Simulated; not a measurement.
# V5Ge3: one candidate structure, part 2 of 2

Aim: relax V5Ge3 from this start, structure listed in a database for this formula (I4/mcm, No. 140), and see where it ends.

DFT PBE, scalar-relativistic, plane waves, PAW.

## (3) Relaxing cell and atoms

Input file input.yaml:

```yaml
crystal:
  lattice:
    - [-4.787876, 4.787876, 2.426533]
    - [4.787876, -4.787876, 2.426533]
    - [4.787876, 4.787876, -2.426533]
  atoms:
    - { symbol: V, position: [0.0748685, 0.2285895, 0.303458] }
    - { symbol: V, position: [0.9251315, 0.7714105, 0.696542] }
    - { symbol: V, position: [0.5748685, 0.2714105, 0.846279] }
    - { symbol: V, position: [0.4251315, 0.7285895, 0.153721] }
    - { symbol: V, position: [0.7714105, 0.0748685, 0.846279] }
    - { symbol: V, position: [0.2285895, 0.9251315, 0.153721] }
    - { symbol: V, position: [0.7285895, 0.5748685, 0.303458] }
    - { symbol: V, position: [0.2714105, 0.4251315, 0.696542] }
    - { symbol: V, position: [0.75, 0.25, 0.5] }
    - { symbol: V, position: [0.25, 0.75, 0.5] }
    - { symbol: Ge, position: [0.166394, 0.666394, 0.832788] }
    - { symbol: Ge, position: [0.833606, 0.333606, 0.167212] }
    - { symbol: Ge, position: [0.666394, 0.833606, 0.5] }
    - { symbol: Ge, position: [0.333606, 0.166394, 0.5] }
    - { symbol: Ge, position: [0.75, 0.75, 0.0] }
    - { symbol: Ge, position: [0.25, 0.25, 0.0] }
basis:
  ecutwfc: 420
kpoints:
  mp_grid: { grid: [10, 10, 10] }
hamiltonian:
  xc: pbe
scf:
  occupations: { method: gaussian, width: 0.1 }
output:
  forces: true
  stress: true
  eigenvalues: true
relax:
  adjacent_minimum: "off"
  f_tol: 0.01
  max_steps: 80
  cell: { stress_tol: 0.05 }
```

On the command line:

```sh
$ dft run input.yaml --threads 4 --pin off --max-ram 10240MiB --backend cpu --events-out ev --progress --plain --runs-dir out
```

What it wrote:

```text
Warning: RAYON_NUM_THREADS=4 ignored (pool sized by the plan → 4); use --threads N
Engine: dft, x86_64-unknown-linux-gnu
Pseudopotentials: kind: paw
Pseudopotential: V, paw, valence charge 13, recommended cutoff 420 eV (normal), V.paw
Pseudopotential: Ge, paw, valence charge 14, recommended cutoff 420 eV (normal), Ge.paw
Functional definition: PBE
  parameter kappa = 0.804
  parameter beta = 0.06672455060314922
  exchange = pbe_x(kappa = kappa, mu = beta*pi^2/3)
  correlation = pbe_c(beta = beta)
Crystal: 16 atoms, lattice volume = 222.501 Å³
Basis set: ecut = 420 eV, 4325 PW (Γ), exchange–correlation on 100×100×100 points (8 copies of the dense FFT grid, shifted against one another)
Bands: 129, of which v1, the nominal top of the filled ones, is band 107 counted from 1 (106 counted from 0)
Symmetry: 16 space group operations
Space group: I4/mcm (ITA 140), of the structure as read, at distance tolerance 6.1e-5 Å
k-points: 102 of 1000
Non-local potential: V, projectors of the file, l = 0: 3, l = 1: 2, l = 2: 3, l = 3: 1
Non-local potential: Ge, projectors of the file, l = 0: 2, l = 1: 2, l = 2: 3, l = 3: 1
PAW form: soft (Blöchl's): semilocal exchange-correlation on the pseudo side does not see the compensation charge
PAW one-centre angular grid: V, 590 points (default); XC on 64 Gauss nodes
PAW one-centre angular grid: Ge, 590 points (default); XC on 64 Gauss nodes
Initial density: superposition of atomic densities (neutral atoms: chi_scale 0, normalization atom), corrected by the library's trained network
Initial wavefunctions: pseudopotential atomic-orbital guess
Functional: x = pbe(κ = 0.804, μ = 0.2195149727645171), c = pbe(β = 0.06672455060314922)
SCF iter   1: F=—  HF=-54899.972242 eV  |F-HF|=—  |Δ(HF+E_count)|=         —  Δρ=6.60e-3  dr2=4.77e-2  ethr=1.77e-3  ⟨swp⟩=5.1  Hψ=41724  notcnv=0
preconditioner: auto → Kerker (q_TF=auto, 2.711 Å⁻¹)  [metal: Δε(μ)=0.005 eV  Ē_g=14.004 eV  σ=0.100 eV  W_gap=0.03  n_scr=74 (ndim 8)  ℏωp=28.8 eV  f_vac=0.000  D(μ)=10.08/eV (n_scr^D=86)]
SCF iter   2: F=—  HF=-54899.963086 eV  |F-HF|=—  |Δ(HF+E_count)|=   9.16e-3  Δρ=3.35e-3  dr2=1.37e-2  ethr=2.23e-5  ⟨swp⟩=2.0  Hψ=17443  notcnv=0  defer=1
SCF iter   3: F=—  HF=-54899.961271 eV  |F-HF|=—  |Δ(HF+E_count)|=   1.82e-3  Δρ=8.75e-4  dr2=1.52e-3  ethr=6.39e-6  ⟨swp⟩=2.0  Hψ=15033  notcnv=0  defer=1
SCF iter   4: F=—  HF=-54899.961034 eV  |F-HF|=—  |Δ(HF+E_count)|=   2.36e-4  Δρ=2.67e-4  dr2=1.79e-4  ethr=7.09e-7  ⟨swp⟩=2.0  Hψ=15601  notcnv=0  defer=1
SCF iter   5: F=—  HF=-54899.961000 eV  |F-HF|=—  |Δ(HF+E_count)|=   3.47e-5  Δρ=7.08e-5  dr2=1.08e-5  ethr=8.35e-8  ⟨swp⟩=2.0  Hψ=18788  notcnv=0  defer=1
SCF iter   6: F=—  HF=-54899.961077 eV  |F-HF|=—  |Δ(HF+E_count)|=   7.72e-5  Δρ=3.08e-5  dr2=1.42e-6  ethr=5.04e-9  ⟨swp⟩=2.0  Hψ=18790  notcnv=0  defer=1
SCF iter   7: F=—  HF=-54899.961076 eV  |F-HF|=—  |Δ(HF+E_count)|=   1.27e-6  Δρ=9.85e-6  dr2=1.69e-7  ethr=6.63e-10  ⟨swp⟩=2.0  Hψ=18756  notcnv=0  defer=1
SCF iter   8: F=-54899.961076 eV  HF=-54899.961076 eV  |F-HF|=3.83e-9  |Δ(HF+E_count)|=   6.17e-9  Δρ=1.94e-6  dr2=7.77e-9  ethr=4.67e-11  ⟨swp⟩=7.0  Hψ=44951  notcnv=0
SCF 1 converged in 8 iterations: F = -54899.961076 eV  dr2 = 7.77e-9
relax step   1: F+E_penalty+E_count = -54899.96107553 eV  Δ(F+E_penalty+E_count) = +0.000e0 eV  max|allowed force component| = 4.114e-2 eV/Å  Δτ_max = 0.0000 Å  P = -0.308 GPa  Ω = 222.501 Å³  (8 SCF iters, dr2 threshold 1.00e-7 eV, accepted)
[... 15 lines left out ...]
relax step   2: F+E_penalty+E_count = -54899.96400580 eV  Δ(F+E_penalty+E_count) = -2.930e-3 eV  max|allowed force component| = 9.027e-3 eV/Å  Δτ_max = 0.0060 Å  P = +0.027 GPa  Ω = 222.046 Å³  energy of the carried Pulay correction = +1.957e-4 eV  (6 SCF iters, dr2 threshold 1.26e-6 eV, accepted)
[... 10 lines left out ...]
relax step   3: F+E_penalty+E_count = -54899.96404781 eV  Δ(F+E_penalty+E_count) = -4.201e-5 eV  max|allowed force component| = 1.751e-3 eV/Å  Δτ_max = 0.0009 Å  P = +0.002 GPa  Ω = 222.086 Å³  energy of the carried Pulay correction = +1.785e-4 eV  (6 SCF iters, dr2 threshold 8.06e-9 eV, accepted)
[... 17 lines left out ...]
relax step   4: F+E_penalty+E_count = -54899.96385859 eV  Δ(F+E_penalty+E_count) = +1.892e-4 eV  max|allowed force component| = 1.749e-3 eV/Å  Δτ_max = 0.0000 Å  P = +0.002 GPa  Ω = 222.086 Å³  stress off target by 2.13e-2 GPa  SCF on the basis re-selected at this cell (its energy is not comparable with the rows above)  (8 SCF iters)
basis re-selected at this cell: Δ(F+E_penalty+E_count) = +1.892e-4 eV, ΔP = +0.000 GPa vs the last step (what re-selecting the basis moved, of the pressure what is left beyond the Pulay correction that the steps carried, after the strain that the cell walked since its last selection, with what the two solves' SCF thresholds leave and, on support functions, any second-order correction that the steps lacked; it is no measure of the basis error at this ecutwfc). This SCF's stress stands 2.13e-2 GPa from its target on what of the cell is left free (relax.cell.stress_tol is 5.00e-2 GPa) and its largest allowed force component is 1.75e-3 eV/Å (relax.f_tol is 1.00e-2 eV/Å): within both
SCF converged after 8 iterations
Free energy (F): -54899.963859 eV
Harris-Foulkes:  -54899.963859 eV  (|F-HF|=1.46e-11)
Internal energy: -54899.913159 eV  (E = F + TS)
E sigma→0 (E₀):  -54899.938509 eV
Entropy (-TS):   -0.050699 eV (-3.169 meV/atom)
Fermi energy:    16.143687 eV
--- Per-component energies (eV) ---
  E_band       = -1807.000885
  E_kinetic    = 4046.954392
  E_local      = -20658.662327  (includes V_loc(G=0)·N_el)
  E_nonlocal   = 2064.108687
  E_hartree    = 9333.189178
  E_xc         = -1767.940601
  E_vxc        = -2055.435797  (∫ρ·V_xc dr)
  E_paw        = -23255.368786  (= ΣΔE_a)
  E_vpaw       = -3870.348603  (= ΣTr[D̂ρ^β])
  E_aug_tail   = 0.004408  (compensation charges beyond the density's cutoff)
  E_ewald      = -24662.198112
  E_smearing   = -0.050699  (= −TS)
  E_closure    = 0.000000  (closes the sum)
  Σ components = -54899.963859   (vs F -54899.963859, Δ=0.00e0)
--- Forces (eV/Å), atoms counted from 1 ---
  atom   1  V      0.00173671     0.00174858    -0.00000000
  atom   2  V     -0.00173671    -0.00174858     0.00000000
  atom   3  V     -0.00173671     0.00174858    -0.00000000
  atom   4  V      0.00173671    -0.00174858     0.00000000
  atom   5  V      0.00174858    -0.00173671     0.00000000
  atom   6  V     -0.00174858     0.00173671     0.00000000
  atom   7  V      0.00174858     0.00173671    -0.00000000
  atom   8  V     -0.00174858    -0.00173671     0.00000000
  atom   9  V     -0.00000000    -0.00000000     0.00000000
  atom  10  V     -0.00000000     0.00000000     0.00000000
  atom  11  Ge     0.00058516     0.00058516     0.00000000
  atom  12  Ge    -0.00058516    -0.00058516     0.00000000
  atom  13  Ge    -0.00058516     0.00058516     0.00000000
  atom  14  Ge     0.00058516    -0.00058516     0.00000000
  atom  15  Ge     0.00000000     0.00000000     0.00000000
  atom  16  Ge    -0.00000000    -0.00000000     0.00000000
  max |Σ_I F_I| component: 5.75e-18 eV/Å
--- Stress (GPa, compression-positive) ---
       -0.007883       0.000000       0.000000
        0.000000      -0.007883       0.000000
        0.000000      -0.000000       0.021291
  P = ⅓ Tr σ = 0.0018 GPa (0.018 kbar)
--- Band table (eV; the first three rows and the last of 102) ---
  k-point 0: bands = ["-47.9967", "-47.9758", "-47.9758", "-47.9559", "-47.9490", "-47.9342", "-47.9342", "-47.9216", "-47.8593", "-47.6856", "-22.1373", "-21.9653", "-21.9522", "-21.9522", "-21.9333", "-21.9286", "-21.9286", "-21.9177", "-21.9177", "-21.9134", "-21.9133", "-21.8874", "-21.8857", "-21.8492", "-21.8492", "-21.8359", "-21.8109", "-21.7069", "-21.7069", "-21.6988", "-21.6874", "-21.6874", "-21.6870", "-21.6645", "-21.6561", "-21.6561", "-21.6553", "-21.6074", "-21.6074", "-21.0232", "-8.6865", "-8.4746", "-8.4746", "-8.2829", "-8.2751", "-8.2572", "-8.2565", "-8.2565", "-8.2477", "-8.1563", "-7.9252", "-7.9252", "-7.9237", "-7.9209", "-7.9194", "-7.9194", "-7.9095", "-7.9075", "-7.9053", "-7.9028", "-7.9028", "-7.9028", "-7.9027", "-7.9027", "-7.9005", "-7.8976", "-7.8976", "-7.8945", "-7.8919", "-7.8903", "3.9591", "5.9202", "6.7837", "7.5252", "7.5252", "9.8430", "10.4167", "10.5350", "10.5350", "11.2203", "12.4359", "12.5068", "12.5068", "12.7017", "12.8113", "13.2200", "13.3009", "13.3009", "13.7122", "13.7122", "13.8426", "13.8426", "14.1836", "14.4358", "14.5186", "14.6649", "14.6649", "14.7938", "14.9613", "15.0594", "15.2275", "15.2275", "15.4371", "15.5641", "15.8013", "16.0021", "16.0021", "16.5791", "16.7889", "16.7889", "17.1100", "17.1265", "17.1451", "17.1451", "17.2627", "17.4604", "17.4604", "17.4605", "17.6347", "17.7797", "17.8652", "17.9269", "18.0260", "18.0260", "18.4391", "18.5063", "18.5063", "18.5357", "18.5357"]
[... 3 lines left out ...]
--- Relaxed structure (3 steps of the walk, 3 accepted, 1 SCFs on fresh bases) ---
  F+E_penalty+E_count = -54899.96385859 eV   max|allowed force component| = 1.749e-3 eV/Å   (the final SCF, on the basis selected at the relaxed cell)
  cell:  # Å, volume = 222.0863 Å³
    - [-4.788448857731651, 4.788448857731651, 2.421431143282868]
    - [4.788448857731651, -4.788448857731651, 2.421431143282868]
    - [4.788448857731651, 4.788448857731651, -2.421431143282868]
  atoms:
    - { symbol: V, position: [0.07542603997227307, 0.22874310592932534, 0.3041691459015984] }
    - { symbol: V, position: [0.9245739600277268, 0.7712568940706745, 0.6958308540984015] }
    - { symbol: V, position: [0.575426039972273, 0.27125689407067466, 0.8466829340429477] }
    - { symbol: V, position: [0.42457396002772685, 0.7287431059293252, 0.15331706595705227] }
    - { symbol: V, position: [0.7712568940706748, 0.07542603997227307, 0.8466829340429478] }
    - { symbol: V, position: [0.22874310592932523, 0.924573960027727, 0.15331706595705225] }
    - { symbol: V, position: [0.7287431059293252, 0.575426039972273, 0.3041691459015984] }
    - { symbol: V, position: [0.27125689407067466, 0.42457396002772696, 0.6958308540984016] }
    - { symbol: V, position: [0.7499999999999999, 0.25, 0.49999999999999994] }
    - { symbol: V, position: [0.25, 0.7499999999999999, 0.49999999999999994] }
    - { symbol: Ge, position: [0.16589419693829927, 0.6658941969382993, 0.8317883938765984] }
    - { symbol: Ge, position: [0.8341058030617006, 0.3341058030617007, 0.16821160612340144] }
    - { symbol: Ge, position: [0.6658941969382994, 0.8341058030617008, 0.5] }
    - { symbol: Ge, position: [0.3341058030617008, 0.16589419693829924, 0.5] }
    - { symbol: Ge, position: [0.75, 0.75, 2.3352390295314214e-20] }
    - { symbol: Ge, position: [0.24999999999999997, 0.24999999999999997, 2.3352390295314226e-20] }
```

Run time: 3.5 min. Hardware: 4 threads of Intel Xeon Platinum 8488C (Sapphire Rapids), shared host; peak memory 2.5 GiB.

Step by step:

```
step  E - E(step 1) (eV/cell)  largest force component (eV/Å)  pressure (GPa)  volume (Å³)
   1                   0.0000                          0.0411           -0.31       222.50
   2                  -0.0029                          0.0090            0.03       222.05
   3                  -0.0030                          0.0018            0.00       222.09
   4                  -0.0028                          0.0017            0.00       222.09
```

Step 1 is the start. Step 4 repeats the geometry before it on a plane-wave basis chosen anew for that cell, so its energy need not be comparable with the rows above.

Lengths and angles in the start's conventional setting:

|  | before | after | change |
| --- | --- | --- | --- |
| a (Å) | 9.576 | 9.577 | 0.0 % |
| b (Å) | 9.576 | 9.577 | 0.0 % |
| c (Å) | 4.853 | 4.843 | -0.2 % |
| volume (Å³/atom) | 13.91 | 13.88 | -0.2 % |
| shortest distance (Å) | 2.427 | 2.421 | -0.2 % |
| space group (0.01 Å) | I4/mcm | I4/mcm | same |

Forces and stress were held to the start's 16 operations: a distortion of lower symmetry was not tested.

## (4) Variant: lower_state_search standard

Input file input.yaml:

```yaml
crystal:
  lattice:
    - [-4.7884488577, 4.7884488577, 2.4214311433]
    - [4.7884488577, -4.7884488577, 2.4214311433]
    - [4.7884488577, 4.7884488577, -2.4214311433]
  atoms:
    - { symbol: V, position: [0.07542604, 0.2287431059, 0.3041691459] }
    - { symbol: V, position: [0.92457396, 0.7712568941, 0.6958308541] }
    - { symbol: V, position: [0.57542604, 0.2712568941, 0.846682934] }
    - { symbol: V, position: [0.42457396, 0.7287431059, 0.153317066] }
    - { symbol: V, position: [0.7712568941, 0.07542604, 0.846682934] }
    - { symbol: V, position: [0.2287431059, 0.92457396, 0.153317066] }
    - { symbol: V, position: [0.7287431059, 0.57542604, 0.3041691459] }
    - { symbol: V, position: [0.2712568941, 0.42457396, 0.6958308541] }
    - { symbol: V, position: [0.75, 0.25, 0.5] }
    - { symbol: V, position: [0.25, 0.75, 0.5] }
    - { symbol: Ge, position: [0.1658941969, 0.6658941969, 0.8317883939] }
    - { symbol: Ge, position: [0.8341058031, 0.3341058031, 0.1682116061] }
    - { symbol: Ge, position: [0.6658941969, 0.8341058031, 0.5] }
    - { symbol: Ge, position: [0.3341058031, 0.1658941969, 0.5] }
    - { symbol: Ge, position: [0.75, 0.75, 0.0] }
    - { symbol: Ge, position: [0.25, 0.25, 0.0] }
basis:
  ecutwfc: 420
kpoints:
  mp_grid: { grid: [10, 10, 10] }
hamiltonian:
  xc: pbe
scf:
  occupations: { method: gaussian, width: 0.1 }
  lower_state_search: standard
output:
  forces: true
  eigenvalues: true
  stress: true
```

On the command line:

```sh
$ dft run input.yaml --threads 4 --pin off --max-ram 10240MiB --backend cpu --events-out ev --progress --plain --runs-dir out
```

What it wrote (excerpt; [...] marks lines left out):

```text
Warning: RAYON_NUM_THREADS=4 ignored (pool sized by the plan → 4); use --threads N
[...]
Pseudopotentials: kind: paw
Pseudopotential: V, paw, valence charge 13, recommended cutoff 420 eV (normal), V.paw
Pseudopotential: Ge, paw, valence charge 14, recommended cutoff 420 eV (normal), Ge.paw
Functional definition: PBE
[...]
Crystal: 16 atoms, lattice volume = 222.086 Å³
Basis set: ecut = 420 eV, 4261 PW (Γ), exchange–correlation on 100×100×100 points (8 copies of the dense FFT grid, shifted against one another)
Bands: 129, of which v1, the nominal top of the filled ones, is band 107 counted from 1 (106 counted from 0)
Symmetry: 16 space group operations
Space group: I4/mcm (ITA 140), of the structure as read, at distance tolerance 6.1e-5 Å
k-points: 102 of 1000
[...]
SCF iter   1: F=—  HF=-54899.975102 eV  |F-HF|=—  |Δ(HF+E_count)|=         —  Δρ=6.61e-3  dr2=4.77e-2  ethr=1.77e-3  ⟨swp⟩=5.1  Hψ=41778  notcnv=0
[...]
SCF converged after 8 iterations
Free energy (F): -54899.963859 eV
[...]
E sigma→0 (E₀):  -54899.938509 eV
Entropy (-TS):   -0.050699 eV (-3.169 meV/atom)
Fermi energy:    16.143685 eV
[...]
--- Forces (eV/Å), atoms counted from 1 ---
  atom   1  V      0.00169363     0.00175576    -0.00000000
  atom   2  V     -0.00169363    -0.00175576    -0.00000000
  atom   3  V     -0.00169363     0.00175576    -0.00000000
  atom   4  V      0.00169363    -0.00175576    -0.00000000
  atom   5  V      0.00175576    -0.00169363     0.00000000
  atom   6  V     -0.00175576     0.00169363     0.00000000
  atom   7  V      0.00175576     0.00169363    -0.00000000
  atom   8  V     -0.00175576    -0.00169363    -0.00000000
[...]
--- Stress (GPa, compression-positive) ---
       -0.007860       0.000000       0.000000
        0.000000      -0.007860       0.000000
        0.000000      -0.000000       0.021221
  P = ⅓ Tr σ = 0.0018 GPa (0.018 kbar)
--- Band table (eV; the first three rows and the last of 102) ---
[...]
```

It took 42 s on 4 threads of Intel Xeon Platinum 8488C (Sapphire Rapids), shared host; peak memory 2.4 GiB.

```tsv
run	ending	energy change	pressure (GPa)	gap (eV)	force (eV/Å)	cycles	time
step 3	converged	0	0.0	0.00	0.00	-	3.5 min
variant	converged	0.0 meV/atom	0.0	0.00	0.00	8	42 s
```

The changed input (search for lower states) leaves the energy the same to the digits printed.

## (5) Results

What follows sums up all 2 parts. Changes of volume or cell count from the first structure of part 1.

Formation energies count from the elements, computed with the same settings in runs not shown here.

| quantity | value |
| --- | --- |
| cell (conventional) | a = 9.577 Å, b = 9.577 Å, c = 4.843 Å, α = 90.00°, β = 90.00°, γ = 90.00° |
| space group | I4/mcm (No. 140) |
| volume | 13.88 Å³/atom |
| gap on the mesh | none (metal) |
| formation energy from the elements | -0.371 eV/atom |

What this shows: The space group stayed I4/mcm, and from the first guess the volume went from 13.91 to 13.88 Å³/atom. With -0.37 eV/atom it lies under the elements, which doesn't yet make it stable against other compounds of them.
